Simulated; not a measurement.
Geometry optimisation, DFT PBEsol, scalar-relativistic, plane waves, PAW.

The input (input.yaml):

```yaml
crystal:
  lattice:
    - [6.226, 0.0, 0.0]
    - [-3.113, 5.391874, 0.0]
    - [0.0, 0.0, 15.38328]
  atoms:
    - { symbol: Al, position: [0.1666667, 0.3333333, 0.0650056] }
    - { symbol: Al, position: [0.3333333, 0.1666667, 0.2269022] }
    - { symbol: "N", position: [0.1666667, 0.3333333, 0.188047] }
    - { symbol: "N", position: [0.3333333, 0.1666667, 0.3499436] }
    - { symbol: Al, position: [0.1666667, 0.8333333, 0.0650056] }
    - { symbol: Al, position: [0.3333333, 0.6666667, 0.2269022] }
    - { symbol: "N", position: [0.1666667, 0.8333333, 0.188047] }
    - { symbol: "N", position: [0.3333333, 0.6666667, 0.3499436] }
    - { symbol: Al, position: [0.6666667, 0.3333333, 0.0650056] }
    - { symbol: Al, position: [0.8333333, 0.1666667, 0.2269022] }
    - { symbol: "N", position: [0.6666667, 0.3333333, 0.188047] }
    - { symbol: "N", position: [0.8333333, 0.1666667, 0.3499436] }
    - { symbol: Al, position: [0.6666667, 0.8333333, 0.0650056] }
    - { symbol: Al, position: [0.8333333, 0.6666667, 0.2269022] }
    - { symbol: "N", position: [0.6666667, 0.8333333, 0.188047] }
    - { symbol: "N", position: [0.8333333, 0.6666667, 0.3499436] }
    - { symbol: C, position: [0.5615983, 0.1675386, 0.3824464], spin: 1.0 }
magnetization:
  spin_polarized: true
basis:
  ecutwfc: 420.0
kpoints:
  mp_grid: { grid: [2, 2, 1] }
hamiltonian:
  xc: pbesol
  pseudopotentials: { kind: paw, paw: { folder: soft_1 } }
scf:
  occupations: { method: gaussian, width: 0.02 }
  lower_state_search: "off"
relax:
  f_tol: 0.03
  max_steps: 60
  adjacent_minimum: "off"
  constraints: [{ sites: [0, 4, 8, 12] }]
```

Launched with:

```bash
$ dft run input.yaml --threads 1 --pin off --max-ram 3072MiB --backend cpu --events-out ev --progress --plain --runs-dir out
```

Where does it end, and by what steps?

It converged. Limits of this set-up: coarse k mesh, thin slab, slab without dipole correction, PAW files made for another functional. After 7 steps the energy has fallen by 5.929 eV; C17 moved furthest, 0.47 Å. The start is strongly strained (largest force component 9 eV/Å).

```csv
step,energy less start (eV),largest force component (eV/Å),accepted
0,0.0000,9.462,yes
1,-3.3731,7.264,yes
2,-5.6127,4.471,yes
3,-5.8763,1.414,yes
4,-5.9115,1.035,yes
5,-5.9276,0.097,yes
6,-5.9279,0.042,yes
7,-5.9286,0.004,yes
```

```xyz
17
Lattice="6.2260 0.0000 0.0000 -3.1130 5.3919 0.0000 0.0000 0.0000 15.3833" Properties=species:S:1:pos:R:3
Al 0.000 1.797 1.000
Al 1.560 0.907 3.537
N 0.000 1.779 2.919
N 1.881 0.908 5.360
Al -1.556 4.493 1.000
Al 0.000 3.587 3.535
N -1.552 4.501 2.894
N 0.003 3.483 5.437
Al 3.113 1.797 1.000
Al 4.666 0.907 3.537
N 3.113 1.806 2.849
N 4.345 0.909 5.361
Al 1.556 4.493 1.000
Al 3.113 3.592 3.507
N 1.552 4.501 2.894
N 3.119 3.608 5.410
C 3.113 0.896 5.436
```

The run took 56 s on 1 thread of AMD EPYC 9R45 96-Core Processor (Zen 5) (shared host), peak memory 0.86 GiB.
